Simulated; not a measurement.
What does this script print? It uses an electronic-structure code, Python API.

`mno.xyz`
```text
2
Lattice="0.0 2.223 2.223 2.223 0.0 2.223 2.223 2.223 0.0" Properties=species:S:1:pos:R:3:initial_magmoms:R:1 pbc="T T T"
Mn    0.00000000    0.00000000    0.00000000  2.80
O     2.22300000    2.22300000    2.22300000  0.00
```

The script, `lattice.py`:
```python
"""How the lattice of MnO depends on the functional."""

import dft as az
import numpy as np

CUTOFF_EV = 470
K_LENGTH = 32
SMEARING = "fermi_dirac"
SIGMA = 0.05
FORCE_TOL = 0.03

def edges_and_angles(cell):
    cell = np.asarray(cell)
    a, b, c = np.linalg.norm(cell, axis=1)
    cosines = cell[1] @ cell[2] / (b * c), cell[0] @ cell[2] / (a * c), cell[0] @ cell[1] / (a * b)
    return (a, b, c, *np.degrees(np.arccos(cosines)))


def main() -> None:
    cell = az.Crystal.from_extxyz("mno.xyz")

    setup = (
        cell.calculation()
        .basis(CUTOFF_EV)  # plane waves up to this kinetic energy
        .kpoints(length=K_LENGTH)
        .occupations(SMEARING, width=SIGMA)
        .spin("collinear")  # spin-polarised run
        .relax(cell=True, force_tolerance=FORCE_TOL, max_steps=30, max_displacement=3.0)  # relax until the tolerances are met
    )

    levels = [("r2scan", "rvv10"), ("r2scan", "d4"), ("r2scan", "none")]
    print("level            a       b       c    alpha   beta  gamma  V/atom  steps")
    for name, dispersion in levels:
        seen = []
        run = setup.functional(name, dispersion=dispersion).session().plan()
        result = run.execute(on_event=lambda e: seen.append(e) if e["event"] == "relax_step" else None)
        cell = result.lattice.cell_ang
        label = name if dispersion == "none" else f"{name}+{dispersion}"
        print("{:13s} {:7.4f} {:7.4f} {:7.4f} {:6.2f} {:6.2f} {:6.2f}".format(label, *edges_and_angles(cell)), f"{abs(np.linalg.det(cell)) / len(result.lattice.sites):7.3f} {len(seen):5d}")


if __name__ == "__main__":
    main()
```

```console
$ python lattice.py
level            a       b       c    alpha   beta  gamma  V/atom  steps
DeckWarning: basis.ecutwfc = 470 eV is below the records' recommended 500 eV, and the density's cutoff is lower with it unless basis.ecutrho_ratio is high enough to keep the records' density cutoff: compare with a run at a higher cutoff
r2scan+rvv10   3.1369  3.1369  3.1369  60.00  60.00  60.00  10.913     4
RunWarning: dispersion: an atom stands within reach of a switch of its C6 between two reference coordination numbers of its element: through that C6 alone, e_disp changes by 0.025 eV or more while the distances to its neighbours run over a stretch of 0.05 Å [...]
r2scan+d4      3.1396  3.1396  3.1396  60.00  60.00  60.00  10.941     4
r2scan         3.1467  3.1467  3.1467  60.00  60.00  60.00  11.016     4
```
(Warnings from the package without file and line, shortened.)

Notes:
- Forces vanish by symmetry, so the ions can't move, and the end may be a saddle.
- Dispersion corrections can be off by several per cent in the lattices of metals, and by several GPa in the pressure at a fixed cell.
- For a metal this k-point mesh is coarse: on a finer one energies can move by several to tens of meV an atom and pressures by half a GPa or more, differences at one mesh by less.
- Edges and angles are those of the cell as typed, here a primitive one, not of the conventional cell.
- With one magnetic atom the cell can hold only ferromagnetic order.
- Without a Hubbard U or exact exchange, semilocal functionals often make such 3d compounds metallic or too weakly gapped.
- r2SCAN tends to overestimate the moments of itinerant magnets.
- The structure is a deposited one; some such entries were measured under pressure or heat, so a shift against it needn't be the functional's error alone.
- Timing: 75 s on 1 thread of Arm Neoverse V2 (shared host), peak memory 0.51 GiB.

(A comment or docstring line of the script was reworded after the run, the code is as it ran.)
